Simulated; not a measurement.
# Be: stress in a strained cell

Aim: deform Be (equal xx and yy strain of +3 %) and compute stress, forces and field gradients with LAPW, PAW and all-electron datasets made for the crystal.

Computed with an electronic-structure code (DFT PBE, scalar-relativistic, unless a step's input says otherwise).

## Step 1: The system as given

It takes space group P4_2/mnm (No. 136, tetragonal). Conventional cell: a = 3.747 Å, b = 3.747 Å, c = 2.281 Å, α = 90.00°, β = 90.00°, γ = 90.00°. Be (site symmetry m2m) is surrounded by 11 Be at 2.15 to 2.28 Å.

As a file:

```
CELL_PARAMETERS angstrom
3.74681 0.00000 0.00000
0.00000 3.74681 0.00000
0.00000 0.00000 2.28128
ATOMIC_POSITIONS crystal
Be 0.29741 0.29741 0.00000
Be 0.70259 0.70259 0.00000
Be 0.20259 0.79741 0.50000
Be 0.79741 0.20259 0.50000
```

Atoms are numbered in the order of the input: Be1, Be2, Be3, Be4.

## Step 2: The deformed structure

Space group P4_2/mnm before, P4_2/mnm after.

## Step 3: LAPW, all electrons

Input file input.yaml:

```yaml
crystal:
  lattice:
    - [3.85921842, 0.0, 0.0]
    - [0.0, 3.85921842, 0.0]
    - [0.0, 0.0, 2.28128]
  atoms:
    - { symbol: Be, position: [0.297408, 0.297408, 0.0] }
    - { symbol: Be, position: [0.702592, 0.702592, 0.0] }
    - { symbol: Be, position: [0.202592, 0.797408, 0.5] }
    - { symbol: Be, position: [0.797408, 0.202592, 0.5] }
kpoints:
  mp_grid: { grid: [9, 9, 14] }
  band_path:
    path:
      - [0.0, 0.0, 0.0]
      - [0.0, 0.5, 0.0]
      - [0.5, 0.5, 0.0]
      - [0.0, 0.0, 0.0]
      - [0.0, 0.0, 0.5]
      - [0.0, 0.5, 0.5]
      - [0.5, 0.5, 0.5]
      - [0.0, 0.0, 0.5]
      - [0.0, 0.5, 0.0]
    npoints: 5
scf:
  occupations: { method: fermi_dirac, width: 0.05 }
hamiltonian:
  xc: pbe
  pseudopotentials: { kind: all_electron, lapw: { basis_error: 0.001 } }
output:
  forces: true
  stress: true
  eigenvalues: true
```

Run with:

```sh
$ dft run input.yaml --threads 1 --pin off --max-ram 6144MiB --backend cpu --events-out ev --progress --plain --runs-dir out
```

What it wrote (excerpt; [...] marks lines left out):

```text
LAPW: plane waves up to 6.123 Å⁻¹, error target 1.0e-3 eV per atom; small_component_spin mean_spin; Be in spheres of 1.106 Å, 4 of its electrons in bands, Dirac shells []
[...]
Pseudopotentials: kind: all_electron
Pseudopotential: Be, LAPW, valence charge 4, Koelling and Harmon's equation, gaussian nucleus
Functional definition: PBE
[...]
Crystal: 4 atoms, lattice volume = 33.976 Å³
Basis set: ecut = 142.8442606945283 eV, 137 PW (Γ), exchange–correlation at level 2
Bands: 12, of which v1, the nominal top of the filled ones, is band 8 counted from 1 (7 counted from 0)
Symmetry: 16 space group operations
Space group: P42/mnm (ITA 136), of the structure as read, at distance tolerance 3.2e-5 Å
k-points: 120 of 1134
[...]
SCF iter   1: F=—  HF=-1607.425774 eV  |F-HF|=—  |Δ(HF+E_count)|=         —  Δρ=1.37e-2  dr2=6.31e-2  ethr=3.95e-4  ⟨swp⟩=2.8  Hψ=13305  notcnv=0
[...]
the basis was enlarged: its passes take 102.7 KiB over the memory plan, 1 of 1 planned eigensolver slots
SCF iter   5: F=-1607.391496 eV  HF=-1607.391496 eV  |F-HF|=3.58e-9  |Δ(HF+E_count)|=   2.31e-7  Δρ=2.38e-6  dr2=1.23e-9  ethr=1.32e-8  ⟨swp⟩=2.0  Hψ=3377  notcnv=0
[...]
NSCF: frozen V_eff on 41 k-points
SCF converged after 5 iterations
Free energy (F): -1607.391496 eV
[...]
E sigma→0 (E₀):  -1607.389351 eV
Entropy (-TS):   -0.004289 eV (-1.072 meV/atom)
Fermi energy:    7.731884 eV
[...]
--- Forces (eV/Å), atoms counted from 1 ---
  atom   1  Be     0.09138158     0.09138158     0.00000000
  atom   2  Be    -0.09138158    -0.09138158     0.00000000
  atom   3  Be    -0.09138158     0.09138158     0.00000000
  atom   4  Be     0.09138158    -0.09138158     0.00000000
[...]
--- Stress (GPa, compression-positive) ---
       -7.191737       0.000000       0.000000
        0.000000      -7.191737       0.000000
        0.000000       0.000000      -4.046107
  P = ⅓ Tr σ = -6.1432 GPa (-61.432 kbar)
--- Band table (eV; the first three rows and the last of 120) ---
  k-point 0: bands = ["-92.3059", "-92.2878", "-92.2878", "-92.2798", "-3.0219", "2.9388", "3.5295", "6.5200", "6.5200", "12.0587", "12.0587", "14.7321"]
[...]
```

Wall time 4 s (1 thread of Intel Xeon 6975P-C (Granite Rapids), shared host); peak memory 0.29 GiB.

Result: pressure -6.14 GPa; no gap; largest force 0.129 eV/Å.

## Step 4: PAW with frozen cores

Input file input.yaml:

```yaml
crystal:
  lattice:
    - [3.85921842, 0.0, 0.0]
    - [0.0, 3.85921842, 0.0]
    - [0.0, 0.0, 2.28128]
  atoms:
    - { symbol: Be, position: [0.297408, 0.297408, 0.0] }
    - { symbol: Be, position: [0.702592, 0.702592, 0.0] }
    - { symbol: Be, position: [0.202592, 0.797408, 0.5] }
    - { symbol: Be, position: [0.797408, 0.202592, 0.5] }
kpoints:
  mp_grid: { grid: [9, 9, 14] }
scf:
  occupations: { method: fermi_dirac, width: 0.05 }
hamiltonian:
  xc: pbe
  pseudopotentials: { kind: paw }
output:
  forces: true
  stress: true
  eigenvalues: true
  efg: { contact_densities: true }
```

Run with:

```sh
$ dft run input.yaml --threads 1 --pin off --max-ram 6144MiB --backend cpu --events-out ev --progress --plain --runs-dir out
```

What it wrote (excerpt; [...] marks lines left out):

```text
[...]
Pseudopotentials: kind: paw
Pseudopotential: Be, paw, valence charge 2, recommended cutoff 420 eV (normal)
[... 1 set-up line as earlier in the session ...]
[...]
Crystal: 4 atoms, lattice volume = 33.976 Å³
Basis set: ecut = 420 eV, 663 PW (Γ), exchange–correlation on 54×54×32 points (8 copies of the dense FFT grid, shifted against one another)
Bands: 8, of which v1, the nominal top of the filled ones, is band 4 counted from 1 (3 counted from 0)
[... 2 set-up lines as earlier in the session ...]
k-points: 120 of 1134
[...]
SCF iter   1: F=—  HF=-370.800867 eV  |F-HF|=—  |Δ(HF+E_count)|=         —  Δρ=1.43e-3  dr2=4.56e-4  ethr=1.77e-3  ⟨swp⟩=5.7  Hψ=7092  notcnv=0
[...]
        0.000000      -7.173480       0.000000
        0.000000       0.000000      -4.042343
  P = ⅓ Tr σ = -6.1298 GPa (-61.298 kbar)
--- PAW observables at the nuclei: V_zz in 10²¹ V/m², potentials from the cell's mean, atoms counted from 1 ---
  atom   1  Be V_zz =    +0.153812   η = 0.0269   by run symmetry: allowed
            electrostatic potential = -241.695678 V   contact ρ = 238.538367 e/Å³
  atom   2  Be V_zz =    +0.153812   η = 0.0269   by run symmetry: allowed
            electrostatic potential = -241.695678 V   contact ρ = 238.538367 e/Å³
  atom   3  Be V_zz =    +0.153812   η = 0.0269   by run symmetry: allowed
            electrostatic potential = -241.695678 V   contact ρ = 238.538367 e/Å³
  atom   4  Be V_zz =    +0.153812   η = 0.0269   by run symmetry: allowed
            electrostatic potential = -241.695678 V   contact ρ = 238.538367 e/Å³
--- Band table (eV; the first three rows and the last of 120) ---
  k-point 0: bands = ["-3.4801", "2.4815", "3.0721", "6.0623", "6.0623", "11.5984", "11.5984", "14.2727"]
[...]
```

Wall time 1.2 s (1 thread of Intel Xeon 6975P-C (Granite Rapids), shared host); peak memory 0.35 GiB.

Result: pressure -6.13 GPa; no gap; largest force 0.129 eV/Å; Vzz Be1 0.15 (η = 0.03) (10²¹ V/m²).

## Step 5: All-electron PAW on datasets made for the crystal

input.yaml: that of step 4 with these lines changed.

```diff
@@ -16,3 +16,3 @@
   xc: pbe
-  pseudopotentials: { kind: paw }
+  pseudopotentials: { kind: all_electron, datasets: crystal }
 output:
```

Run with:

```sh
$ dft run input.yaml --threads 1 --pin off --max-ram 6144MiB --backend cpu --events-out ev --progress --plain --runs-dir out
```

What it wrote (excerpt; [...] marks lines left out):

```text
[...]
band count auto-derived: 9 (N_el = 8.0; filled up to band 4; 8 by the electrons, moments and atoms)
[...]
[... 1 set-up line as earlier in the session ...]
Pseudopotential: Be, paw, valence charge 2, recommended cutoff 220 eV (normal), Koelling and Harmon's equation, gaussian nucleus
[... 1 set-up line as earlier in the session ...]
[...]
Crystal: 4 atoms, lattice volume = 33.976 Å³
Basis set: ecut = 220 eV, 265 PW (Γ), exchange–correlation on 40×40×24 points (8 copies of the dense FFT grid, shifted against one another)
Bands: 9, of which v1, the nominal top of the filled ones, is band 4 counted from 1 (3 counted from 0)
[... 2 set-up lines as earlier in the session ...]
k-points: 120 of 1134
[...]
SCF iter   1: F=—  HF=-1606.866602 eV  |F-HF|=—  |Δ(HF+E_count)|=         —  Δρ=2.40e-2  dr2=1.04e-1  ethr=1.29e-3  ⟨swp⟩=3.9  Hψ=7404  notcnv=0
[...]
       -7.196052       0.000000       0.000000
        0.000000      -7.196052       0.000000
        0.000000       0.000000      -4.063868
  P = ⅓ Tr σ = -6.1520 GPa (-61.520 kbar)
--- PAW observables at the nuclei: V_zz in 10²¹ V/m², potentials from the cell's mean, atoms counted from 1 ---
  atom   1  Be V_zz =    +0.157715   η = 0.0201   by run symmetry: allowed
            electrostatic potential = -241.738653 V   contact ρ = 238.570349 e/Å³
  atom   2  Be V_zz =    +0.157715   η = 0.0201   by run symmetry: allowed
            electrostatic potential = -241.738653 V   contact ρ = 238.570349 e/Å³
  atom   3  Be V_zz =    +0.157715   η = 0.0201   by run symmetry: allowed
            electrostatic potential = -241.738653 V   contact ρ = 238.570349 e/Å³
  atom   4  Be V_zz =    +0.157715   η = 0.0201   by run symmetry: allowed
            electrostatic potential = -241.738653 V   contact ρ = 238.570349 e/Å³
--- Band table (eV; the first three rows and the last of 120) ---
  k-point 0: bands = ["-3.0220", "2.9388", "3.5292", "6.5199", "6.5199", "12.0584", "12.0584"]
[...]
```

Wall time 2.9 s (1 thread of Intel Xeon 6975P-C (Granite Rapids), shared host); peak memory 0.35 GiB.

Result: pressure -6.15 GPa; no gap; largest force 0.129 eV/Å; Vzz Be1 0.16 (η = 0.02) (10²¹ V/m²).

## Step 6: Stress and forces compared

Stress (GPa, compression positive):

```
          method     xx     yy     zz    yz    xz    xy
            LAPW  -7.19  -7.19  -4.05  0.00  0.00  0.00
             PAW  -7.17  -7.17  -4.04  0.00  0.00  0.00
crystal datasets  -7.20  -7.20  -4.06  0.00  0.00  0.00
```

Forces (eV/Å):

```
atom  LAPW x  LAPW y  LAPW z   PAW x   PAW y  PAW z  crystal datasets x  crystal datasets y  crystal datasets z
 Be1   0.091   0.091   0.000   0.092   0.092  0.000               0.091               0.091               0.000
 Be2  -0.091  -0.091   0.000  -0.092  -0.092  0.000              -0.091              -0.091               0.000
 Be3  -0.091   0.091   0.000  -0.092   0.092  0.000              -0.091               0.091               0.000
 Be4   0.091  -0.091   0.000   0.092  -0.092  0.000               0.091              -0.091               0.000
```

| method | pressure (GPa) | largest force (eV/Å) | Vzz Be1 (10²¹ V/m²) | SCF cycles, all passes |
| --- | --- | --- | --- | --- |
| LAPW | -6.14 | 0.129 | – | 5 |
| PAW | -6.13 | 0.129 | 0.15 | 6 |
| crystal datasets | -6.15 | 0.129 | 0.16 | 5 |

## Step 7: Outcome

```
                                 quantity                                              value
                                 pressure  LAPW -6.14, PAW -6.13, crystal datasets -6.15 GPa
largest shear or deviatoric stress (LAPW)                                           2.10 GPa
```

The largest part of the stress beyond the pressure is 2.10 GPa in size, in the zz component; the atoms are carried along and not relaxed. No run of the undeformed cell stands beside it, so the pressure holds what the given cell had before the change. PAW: stress within 0.02 GPa of LAPW, forces within 1 meV/Å. Crystal datasets: stress within 0.02 GPa of LAPW, forces within 1 meV/Å.
